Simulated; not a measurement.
**TaO2: F on a O site**

What does F on a O site do to the electrons of TaO2 (P4_2/mnm host)? The defect is relaxed in a supercell and its densities are compared with the perfect crystal's.

Method: DFT PBE, scalar-relativistic, plane waves, PAW.

### Step 1. The starting structure

Symmetry: P4_2/mnm, No. 136, tetragonal system. The conventional cell has a = 5.007 Å, b = 5.007 Å, c = 2.876 Å, α = 90.00°, β = 90.00°, γ = 90.00°. Ta (site symmetry mmm) is surrounded by 6 O at 2.02 to 2.09 Å. O (site symmetry m2m) has 3 Ta at 2.02 to 2.09 Å in its first shell of neighbours.

Coordinates:

```cif
data_structure
_symmetry_space_group_name_H-M 'P 1'
_symmetry_Int_Tables_number 1
_cell_length_a 7.6430
_cell_length_b 7.6430
_cell_length_c 11.1620
_cell_angle_alpha 106.911
_cell_angle_beta 107.270
_cell_angle_gamma 98.141
_cell_volume 576.87
loop_
_atom_site_label
_atom_site_type_symbol
_atom_site_fract_x
_atom_site_fract_y
_atom_site_fract_z
_atom_site_occupancy
Ta1 Ta 0.87500 0.00000 0.87500 1
Ta2 Ta 0.62500 0.00000 0.62500 1
Ta3 Ta 0.37500 0.50000 0.87500 1
Ta4 Ta 0.37500 0.00000 0.37500 1
Ta5 Ta 0.12500 0.00000 0.12500 1
Ta6 Ta 0.12500 0.50000 0.62500 1
Ta7 Ta 0.87500 0.50000 0.37500 1
Ta8 Ta 0.62500 0.50000 0.12500 1
Ta9 Ta 0.37500 0.00000 0.87500 1
Ta10 Ta 0.12500 0.00000 0.62500 1
Ta11 Ta 0.87500 0.00000 0.37500 1
Ta12 Ta 0.87500 0.50000 0.87500 1
Ta13 Ta 0.62500 0.50000 0.62500 1
Ta14 Ta 0.62500 0.00000 0.12500 1
Ta15 Ta 0.37500 0.50000 0.37500 1
Ta16 Ta 0.12500 0.50000 0.12500 1
O1 O 0.66104 0.00000 0.94632 1
O2 O 0.41104 0.00000 0.69632 1
O3 O 0.16104 0.50000 0.94632 1
O4 O 0.16104 0.00000 0.44632 1
O5 O 0.91104 0.00000 0.19632 1
O6 O 0.91104 0.50000 0.69632 1
O7 O 0.66104 0.50000 0.44632 1
O8 O 0.41104 0.50000 0.19632 1
O9 O 0.08896 0.00000 0.80368 1
O10 O 0.83896 0.00000 0.55368 1
O11 O 0.58896 0.50000 0.80368 1
O12 O 0.58896 0.00000 0.30368 1
O13 O 0.33896 0.00000 0.05368 1
O14 O 0.33896 0.50000 0.55368 1
O15 O 0.08896 0.50000 0.30368 1
O16 O 0.83896 0.50000 0.05368 1
O17 O 0.94632 0.78528 0.94632 1
O18 O 0.69632 0.78528 0.69632 1
O19 O 0.44632 0.28528 0.94632 1
O20 O 0.44632 0.78528 0.44632 1
O21 O 0.19632 0.78528 0.19632 1
O22 O 0.19632 0.28528 0.69632 1
O23 O 0.94632 0.28528 0.44632 1
O24 O 0.69632 0.28528 0.19632 1
O25 O 0.30368 0.71472 0.80368 1
O26 O 0.05368 0.71472 0.55368 1
O27 O 0.80368 0.71472 0.30368 1
O28 O 0.80368 0.21472 0.80368 1
O29 O 0.55368 0.21472 0.55368 1
O30 O 0.55368 0.71472 0.05368 1
O31 O 0.30368 0.21472 0.30368 1
O32 O 0.05368 0.21472 0.05368 1
```

The runs take a perfect supercell of 48 atoms; the defect goes to fractional position (0.661, 0.000, 0.946).

### Step 2. The perfect supercell

Input file input.yaml:

```yaml
crystal:
  lattice:
    - [5.007146, -5.007146, -2.876101]
    - [-5.007146, -5.007146, 2.876101]
    - [-5.007146, 5.007146, -8.628303]
  atoms:
    - { symbol: Ta, position: [0.875, 0.0, 0.875] }
    - { symbol: Ta, position: [0.625, 0.0, 0.625] }
    - { symbol: Ta, position: [0.375, 0.5, 0.875] }
    - { symbol: Ta, position: [0.375, 0.0, 0.375] }
    - { symbol: Ta, position: [0.125, 0.0, 0.125] }
    - { symbol: Ta, position: [0.125, 0.5, 0.625] }
    - { symbol: Ta, position: [0.875, 0.5, 0.375] }
    - { symbol: Ta, position: [0.625, 0.5, 0.125] }
    - { symbol: Ta, position: [0.375, 0.0, 0.875] }
    - { symbol: Ta, position: [0.125, 0.0, 0.625] }
    - { symbol: Ta, position: [0.875, 0.0, 0.375] }
    - { symbol: Ta, position: [0.875, 0.5, 0.875] }
    - { symbol: Ta, position: [0.625, 0.5, 0.625] }
    - { symbol: Ta, position: [0.625, 0.0, 0.125] }
    - { symbol: Ta, position: [0.375, 0.5, 0.375] }
    - { symbol: Ta, position: [0.125, 0.5, 0.125] }
    - { symbol: O, position: [0.661043, 0.0, 0.946319] }
    - { symbol: O, position: [0.411043, 0.0, 0.696319] }
    - { symbol: O, position: [0.161043, 0.5, 0.946319] }
    - { symbol: O, position: [0.161043, 0.0, 0.446319] }
    - { symbol: O, position: [0.911043, 0.0, 0.196319] }
    - { symbol: O, position: [0.911043, 0.5, 0.696319] }
    - { symbol: O, position: [0.661043, 0.5, 0.446319] }
    - { symbol: O, position: [0.411043, 0.5, 0.196319] }
    - { symbol: O, position: [0.088957, 0.0, 0.803681] }
    - { symbol: O, position: [0.838957, 0.0, 0.553681] }
    - { symbol: O, position: [0.588957, 0.5, 0.803681] }
    - { symbol: O, position: [0.588957, 0.0, 0.303681] }
    - { symbol: O, position: [0.338957, 0.0, 0.053681] }
    - { symbol: O, position: [0.338957, 0.5, 0.553681] }
    - { symbol: O, position: [0.088957, 0.5, 0.303681] }
    - { symbol: O, position: [0.838957, 0.5, 0.053681] }
    - { symbol: O, position: [0.946319, 0.785276, 0.946319] }
    - { symbol: O, position: [0.696319, 0.785276, 0.696319] }
    - { symbol: O, position: [0.446319, 0.285276, 0.946319] }
    - { symbol: O, position: [0.446319, 0.785276, 0.446319] }
    - { symbol: O, position: [0.196319, 0.785276, 0.196319] }
    - { symbol: O, position: [0.196319, 0.285276, 0.696319] }
    - { symbol: O, position: [0.946319, 0.285276, 0.446319] }
    - { symbol: O, position: [0.696319, 0.285276, 0.196319] }
    - { symbol: O, position: [0.303681, 0.714724, 0.803681] }
    - { symbol: O, position: [0.053681, 0.714724, 0.553681] }
    - { symbol: O, position: [0.803681, 0.714724, 0.303681] }
    - { symbol: O, position: [0.803681, 0.214724, 0.803681] }
    - { symbol: O, position: [0.553681, 0.214724, 0.553681] }
    - { symbol: O, position: [0.553681, 0.714724, 0.053681] }
    - { symbol: O, position: [0.303681, 0.214724, 0.303681] }
    - { symbol: O, position: [0.053681, 0.214724, 0.053681] }
basis:
  ecutwfc: 420
  fft_grid_basis: typed
kpoints:
  mp_grid: { grid: [2, 2, 2] }
hamiltonian:
  xc: pbe
  pseudopotentials: { kind: paw }
scf:
  occupations: { method: gaussian, width: 0.05 }
output:
  forces: true
  stress: false
  eigenvalues: true
  bader: false
  write_density: true
  volumetric_format: npy
```

The run is started by

```console
> dft run input.yaml --threads 4 --pin off --max-ram 10240MiB --backend cpu --events-out ev --progress --plain --runs-dir out
```

What it wrote (excerpt; [...] marks lines left out):

```text
Warning: RAYON_NUM_THREADS=4 ignored (pool sized by the plan → 4); use --threads N
[...]
Pseudopotentials: kind: paw
Pseudopotential: Ta, paw, valence charge 13, recommended cutoff 420 eV (normal), Ta.paw
Pseudopotential: O, paw, valence charge 6, recommended cutoff 420 eV (normal), O.paw
Functional definition: PBE
[...]
Crystal: 48 atoms, lattice volume = 576.866 Å³
Basis set: ecut = 420 eV, 11269 PW (Γ), exchange–correlation on 108×108×150 points (8 copies of the dense FFT grid, shifted against one another)
Bands: 248, of which v1, the nominal top of the filled ones, is band 200 counted from 1 (199 counted from 0)
Symmetry: 32 space group operations
[...]
SCF converged after 6 iterations
Free energy (F): -177118.491564 eV
[...]
E sigma→0 (E₀):  -177118.479464 eV
Entropy (-TS):   -0.024201 eV (-0.504 meV/atom)
Fermi energy:    13.325139 eV
[...]
--- Forces (eV/Å), atoms counted from 1 ---
  atom   1  Ta     0.00000000     0.00000000     0.00000000
  atom   2  Ta    -0.00000000     0.00000000    -0.00000000
  atom   3  Ta     0.00000000    -0.00000000     0.00000000
  atom   4  Ta     0.00000000     0.00000000     0.00000000
  atom   5  Ta     0.00000000     0.00000000    -0.00000000
  atom   6  Ta     0.00000000    -0.00000000    -0.00000000
  atom   7  Ta    -0.00000000    -0.00000000    -0.00000000
  atom   8  Ta     0.00000000    -0.00000000     0.00000000
[...]
--- Band table (eV; the first three rows and the last of 6) ---
[...]
```

Run time: 15 s. Hardware: 4 threads of Intel Xeon Platinum 8259CL at 2.50GHz (Skylake/Cascade Lake), shared host; peak memory 3 GiB.

### Step 3. Relaxing the defect cell

Atoms within 3.2 Å of the site are nudged at random by about 0.03 Å, and the nearest get small starting moments, so that symmetry and spin can break.

Input file input.yaml:

```yaml
crystal:
  lattice:
    - [5.007146, -5.007146, -2.876101]
    - [-5.007146, -5.007146, 2.876101]
    - [-5.007146, 5.007146, -8.628303]
  atoms:
    - { symbol: Ta, position: [0.8790034194, 0.0008091222, 0.8768681934], spin: 0.5 }
    - { symbol: Ta, position: [0.625, 0.0, 0.625] }
    - { symbol: Ta, position: [0.375, 0.5, 0.875] }
    - { symbol: Ta, position: [0.375, 0.0, 0.375] }
    - { symbol: Ta, position: [0.125, 0.0, 0.125] }
    - { symbol: Ta, position: [0.125, 0.5, 0.625] }
    - { symbol: Ta, position: [0.875, 0.5, 0.375] }
    - { symbol: Ta, position: [0.625, 0.5, 0.125] }
    - { symbol: Ta, position: [0.3796163104, 0.0004016344, 0.8748942986], spin: 0.5 }
    - { symbol: Ta, position: [0.125, 0.0, 0.625] }
    - { symbol: Ta, position: [0.875, 0.0, 0.375] }
    - { symbol: Ta, position: [0.875, 0.5, 0.875] }
    - { symbol: Ta, position: [0.625, 0.5, 0.625] }
    - { symbol: Ta, position: [0.6324485396, 0.0053143369, 0.1286651887], spin: 0.5 }
    - { symbol: Ta, position: [0.375, 0.5, 0.375] }
    - { symbol: Ta, position: [0.125, 0.5, 0.125] }
    - { symbol: F, position: [0.6663306158, -0.0020221306, 0.9424392947], spin: 0.5 }
    - { symbol: O, position: [0.4157136769, 8.9939e-06, 0.6996030572] }
    - { symbol: O, position: [0.161043, 0.5, 0.946319] }
    - { symbol: O, position: [0.161043, 0.0, 0.446319] }
    - { symbol: O, position: [0.9070943048, -0.0043169812, 0.1927978561] }
    - { symbol: O, position: [0.911043, 0.5, 0.696319] }
    - { symbol: O, position: [0.661043, 0.5, 0.446319] }
    - { symbol: O, position: [0.411043, 0.5, 0.196319] }
    - { symbol: O, position: [0.088957, 0.0, 0.803681] }
    - { symbol: O, position: [0.838957, 0.0, 0.553681] }
    - { symbol: O, position: [0.588957, 0.5, 0.803681] }
    - { symbol: O, position: [0.588957, 0.0, 0.303681] }
    - { symbol: O, position: [0.3395084165, 0.0076116237, 0.0573641108] }
    - { symbol: O, position: [0.338957, 0.5, 0.553681] }
    - { symbol: O, position: [0.088957, 0.5, 0.303681] }
    - { symbol: O, position: [0.838957, 0.5, 0.053681] }
    - { symbol: O, position: [0.9520804678, 0.7799907041, 0.9474062521] }
    - { symbol: O, position: [0.6895792035, 0.7838029609, 0.6922800489] }
    - { symbol: O, position: [0.4470387964, 0.2847574596, 0.9506899983] }
    - { symbol: O, position: [0.446319, 0.785276, 0.446319] }
    - { symbol: O, position: [0.196319, 0.785276, 0.196319] }
    - { symbol: O, position: [0.196319, 0.285276, 0.696319] }
    - { symbol: O, position: [0.946319, 0.285276, 0.446319] }
    - { symbol: O, position: [0.6954237078, 0.2801020358, 0.1990975008] }
    - { symbol: O, position: [0.3060458396, 0.7124369162, 0.8081571773] }
    - { symbol: O, position: [0.053681, 0.714724, 0.553681] }
    - { symbol: O, position: [0.803681, 0.714724, 0.303681] }
    - { symbol: O, position: [0.8060210696, 0.2126312658, 0.8029334592] }
    - { symbol: O, position: [0.553681, 0.214724, 0.553681] }
    - { symbol: O, position: [0.5506528322, 0.7158856577, 0.0552689154] }
    - { symbol: O, position: [0.303681, 0.214724, 0.303681] }
    - { symbol: O, position: [0.0611583281, 0.2096857014, 0.0553241021] }
magnetization:
  spin_polarized: true
basis:
  ecutwfc: 420
  fft_grid_basis: typed
kpoints:
  mp_grid: { grid: [2, 2, 2] }
hamiltonian:
  xc: pbe
  pseudopotentials: { kind: paw }
scf:
  occupations: { method: gaussian, width: 0.05 }
output:
  forces: true
  stress: false
  eigenvalues: false
  bader: false
  write_density: false
  volumetric_format: npy
  populations: true
relax:
  adjacent_minimum: "off"
  max_steps: 30
  f_tol: 0.05
```

The run is started by

```console
> dft run input.yaml --threads 4 --pin off --max-ram 10240MiB --backend cpu --events-out ev --progress --plain --runs-dir out
```

What it wrote:

```text
settings of this run that can trade accuracy for cost: output.eigenvalues: false. Do not mix this run's numbers with those of runs without the same settings; the input reference describes each key
Warning: RAYON_NUM_THREADS=4 ignored (pool sized by the plan → 4); use --threads N
Engine: dft, x86_64-unknown-linux-gnu
[... 2 set-up lines as earlier in the session ...]
Pseudopotential: F, paw, valence charge 7, recommended cutoff 420 eV (normal), F.paw
[... 2 set-up lines as earlier in the session ...]
  parameter kappa = 0.804
  parameter beta = 0.06672455060314922
  exchange = pbe_x(kappa = kappa, mu = beta*pi^2/3)
  correlation = pbe_c(beta = beta)
Crystal: 48 atoms, lattice volume = 576.866 Å³
Basis set: ecut = 420 eV, 11269 PW (Γ), exchange–correlation on 108×108×150 points (8 copies of the dense FFT grid, shifted against one another)
Bands: 250, of which v1, the nominal top of the filled ones, is band 201 counted from 1 (200 counted from 0)
Symmetry: 1 space group operations
Space group: P1 (ITA 1), of the structure as read, at distance tolerance 8.3e-5 Å
Magnetic group: BNS 1.1 (UNI 1), of the structure as read, at distance tolerance 8.3e-5 Å
k-points: 8
Non-local potential: Ta, projectors of the file, l = 0: 3, l = 1: 2, l = 2: 2, l = 3: 1
Non-local potential: F, projectors of the file, l = 0: 2, l = 1: 2, l = 2: 1
Non-local potential: O, projectors of the file, l = 0: 2, l = 1: 2, l = 2: 1
PAW form: soft (Blöchl's): semilocal exchange-correlation on the pseudo side does not see the compensation charge
PAW one-centre angular grid: Ta, 590 points (default); XC on 64 Gauss nodes
PAW one-centre angular grid: F, 110 points (default); XC on 64 Gauss nodes
PAW one-centre angular grid: O, 110 points (default); XC on 64 Gauss nodes
Initial density: superposition of atomic densities (chi_scale 0.1, normalization cell, long waves kept (reshape's long-wave potential 0.27 eV rms))
Starting moments: Σ|m| = 2 μB on 4 of 48 sites
Initial wavefunctions: pseudopotential atomic-orbital guess
Functional: x = pbe(κ = 0.804, μ = 0.2195149727645171), c = pbe(β = 0.06672455060314922)
SCF iter   1: F=—  HF=-177368.412877 eV  |F-HF|=—  |Δ(HF+E_count)|=         —  Δρ=4.76e-2 (↑4.76e-2 ↓3.84e-2)  dr2=6.47e1  dr2_m=2.82e-1  M=0.304 μB ∫|m|=0.860 μB  β_m=0.30  ethr=3.10e-3  ⟨swp⟩=5.9  Hψ=14979  notcnv=0  defer=284
Mixer restart at iter 1: flushing history
preconditioner: auto → Kerker (q_TF=auto, 2.568 Å⁻¹)  [metal: Δε(μ)=0.044 eV  Ē_g=11.184 eV  σ=0.050 eV  W_gap=0.47  n_scr=168 (ndim 8)  ℏωp=25.5 eV  f_vac=0.000  D(μ)=7.96/eV (n_scr^D=32)]
spin=Collinear: Kerker preconditioning applied to the charge; magnetization (m = ρ↑ − ρ↓) channel mixes plain (no charge-response kernel on spin).
SCF iter   2: F=—  HF=-177362.244287 eV  |F-HF|=—  |Δ(HF+E_count)|=    6.17e0  Δρ=2.72e-2 (↑2.72e-2 ↓2.26e-2)  dr2=2.98e1  dr2_m=1.65e-1  M=0.253 μB ∫|m|=0.781 μB  β_m=0.49  ethr=3.10e-3  ⟨swp⟩=2.2  Hψ=7000  notcnv=0  defer=593
preconditioner: auto → Resta (q_TF=auto, 2.568 Å⁻¹)  ε∞=6.2  [insulator: Δε(μ)=0.073 eV  Ē_g=11.189 eV  σ=0.050 eV  W_gap=0.70  n_scr=168 (ndim 8)  ℏωp=25.5 eV  f_vac=0.000  D(μ)=4.25/eV (n_scr^D=12)  ε∞_Penn≈6.2]
spin=Collinear: Resta preconditioning applied to the charge; magnetization (m = ρ↑ − ρ↓) channel mixes plain (no charge-response kernel on spin).
SCF iter   3: F=—  HF=-177357.397050 eV  |F-HF|=—  |Δ(HF+E_count)|=    4.85e0  Δρ=1.05e-2 (↑1.02e-2 ↓1.05e-2)  dr2=4.21e0  dr2_m=2.21e-2  M=0.230 μB ∫|m|=0.535 μB  β_m=0.60  ethr=3.10e-3  ⟨swp⟩=2.9  Hψ=6813  notcnv=0  defer=643
SCF iter   4: F=—  HF=-177357.375416 eV  |F-HF|=—  |Δ(HF+E_count)|=   2.16e-2  Δρ=6.13e-3 (↑5.81e-3 ↓6.13e-3)  dr2=3.20e0  dr2_m=2.39e-3  M=0.169 μB ∫|m|=0.388 μB  β_m=0.61  ethr=1.05e-3  ⟨swp⟩=2.9  Hψ=6900  notcnv=0  defer=645
[... 116 lines left out ...]
    - { symbol: O, position: [0.15997531269392357, 0.4976453963519924, 0.9467227382885379] }
    - { symbol: O, position: [0.15384120177888067, -0.0014386722914471184, 0.4462116579558134] }
    - { symbol: O, position: [0.9127256528352281, 1.0130374605843429e-5, 0.19367754813394034] }
    - { symbol: O, position: [0.9116484340007531, 0.5026603531106535, 0.6985828195927619] }
    - { symbol: O, position: [0.6599285999122919, 0.49643328383271923, 0.44591487111606853] }
    - { symbol: O, position: [0.4106908017797473, 0.4995869773173908, 0.19621869132969028] }
    - { symbol: O, position: [0.08499781003135798, 6.75163793616429e-5, 0.8029270162892493] }
    - { symbol: O, position: [0.8495184570508121, -0.00046488022521049, 0.5547394760821664] }
    - { symbol: O, position: [0.5894458556386877, 0.49810932123963303, 0.8030936298590399] }
    - { symbol: O, position: [0.5803694869928095, 0.0005251488482950761, 0.3083084843779563] }
    - { symbol: O, position: [0.34038430407497006, 0.0014524793445699347, 0.05098272080612677] }
    - { symbol: O, position: [0.3408323732622537, 0.5020913389484569, 0.5545473429939046] }
    - { symbol: O, position: [0.08879452757696615, 0.4974221556927485, 0.30331198521281527] }
    - { symbol: O, position: [0.8407854230547713, 0.5045412183718911, 0.054975289384412415] }
    - { symbol: O, position: [0.9433637243827668, 0.7870655145628981, 0.9466035546781776] }
    - { symbol: O, position: [0.6977373377720507, 0.7864130077973231, 0.7000983936049773] }
    - { symbol: O, position: [0.4549137965351149, 0.28485031434683905, 0.9488388531165938] }
    - { symbol: O, position: [0.4475964733136676, 0.7860298610192189, 0.44699342672990244] }
    - { symbol: O, position: [0.19636274290969305, 0.7875802254410242, 0.1959446134338858] }
    - { symbol: O, position: [0.19792790013784356, 0.28671707206547015, 0.6937246096615353] }
    - { symbol: O, position: [0.9503369877229364, 0.28711846110378775, 0.4523396741678497] }
    - { symbol: O, position: [0.6939441503726664, 0.28464588238232685, 0.19030694405986792] }
    - { symbol: O, position: [0.3126897893071795, 0.7153664040799707, 0.8077485232736795] }
    - { symbol: O, position: [0.05166935262350916, 0.7110814862605211, 0.5495392318049075] }
    - { symbol: O, position: [0.8053895596525906, 0.7119926835883322, 0.3079042444253799] }
    - { symbol: O, position: [0.8032299929749079, 0.21276806060307613, 0.8059367908771923] }
    - { symbol: O, position: [0.5546382742775768, 0.2123018368844436, 0.5543080898661332] }
    - { symbol: O, position: [0.551629535004443, 0.7160302159720451, 0.0494260133155753] }
    - { symbol: O, position: [0.3016215241931597, 0.2123674823254711, 0.30365064698244365] }
    - { symbol: O, position: [0.04636301512513406, 0.21340555703138686, 0.052011482554807524] }
--- Löwdin populations: 48 sites ---
  site symbol       q [e]    m [muB]
     0     Ta     11.5796     0.0000
     1     Ta     11.5625     0.0000
     2     Ta     11.5784     0.0000
     3     Ta     11.5462     0.0000
     4     Ta     11.5561    -0.0000
     5     Ta     11.5655     0.0000
     6     Ta     11.5602    -0.0000
     7     Ta     11.5733    -0.0000
     8     Ta     11.6513     0.0000
     9     Ta     11.6422     0.0000
    10     Ta     11.6345     0.0000
    11     Ta     11.5795     0.0000
    12     Ta     11.5756     0.0000
    13     Ta     11.6378    -0.0000
    14     Ta     11.5787     0.0000
    15     Ta     11.5812    -0.0000
    16      F      7.4355     0.0000
    17      O      6.6490    -0.0000
    18      O      6.6712     0.0000
    19      O      6.6745    -0.0000
    20      O      6.6507     0.0000
    21      O      6.6691    -0.0000
    22      O      6.6650    -0.0000
    23      O      6.6666     0.0000
    24      O      6.5783    -0.0000
    25      O      6.6884    -0.0000
    26      O      6.6637    -0.0000
    27      O      6.6265    -0.0000
    28      O      6.7024     0.0000
    29      O      6.6635     0.0000
    30      O      6.6631     0.0000
    31      O      6.6637     0.0000
    32      O      6.6698     0.0000
    33      O      6.6711    -0.0000
    34      O      6.6652    -0.0000
    35      O      6.6696    -0.0000
    36      O      6.6687     0.0000
    37      O      6.6621    -0.0000
    38      O      6.6613    -0.0000
    39      O      6.6634    -0.0000
    40      O      6.6632     0.0000
    41      O      6.6620    -0.0000
    42      O      6.6617    -0.0000
    43      O      6.6690    -0.0000
    44      O      6.6674    -0.0000
    45      O      6.6651     0.0000
    46      O      6.6711    -0.0000
    47      O      6.6717     0.0000
  spilling = 0.004000 (of n_electrons = 401.000000)
settings of this run that can trade accuracy for cost: output.eigenvalues: false. Do not mix this run's numbers with those of runs without the same settings; the input reference describes each key
```

It took 10 min on 4 threads of Intel Xeon Platinum 8259CL at 2.50GHz (Skylake/Cascade Lake), shared host; peak memory 3.8 GiB.

| step | energy from step 1 (eV) | largest force component (eV/Å) |
| --- | --- | --- |
| 1 | 0.000 | 3.410 |
| 2 | -0.720 | 0.536 |
| 3 | -0.817 | 0.876 |
| 4 | -0.917 | 0.930 |
| 5 | 0.768 | 6.266 |
| 6 | -1.008 | 0.475 |
| 7 | -1.040 | 0.239 |
| 8 | -1.012 | 0.276 |
| 9 | -1.056 | 0.072 |
| 10 | -1.058 | 0.040 |

(Continued in part 2 of 3.)
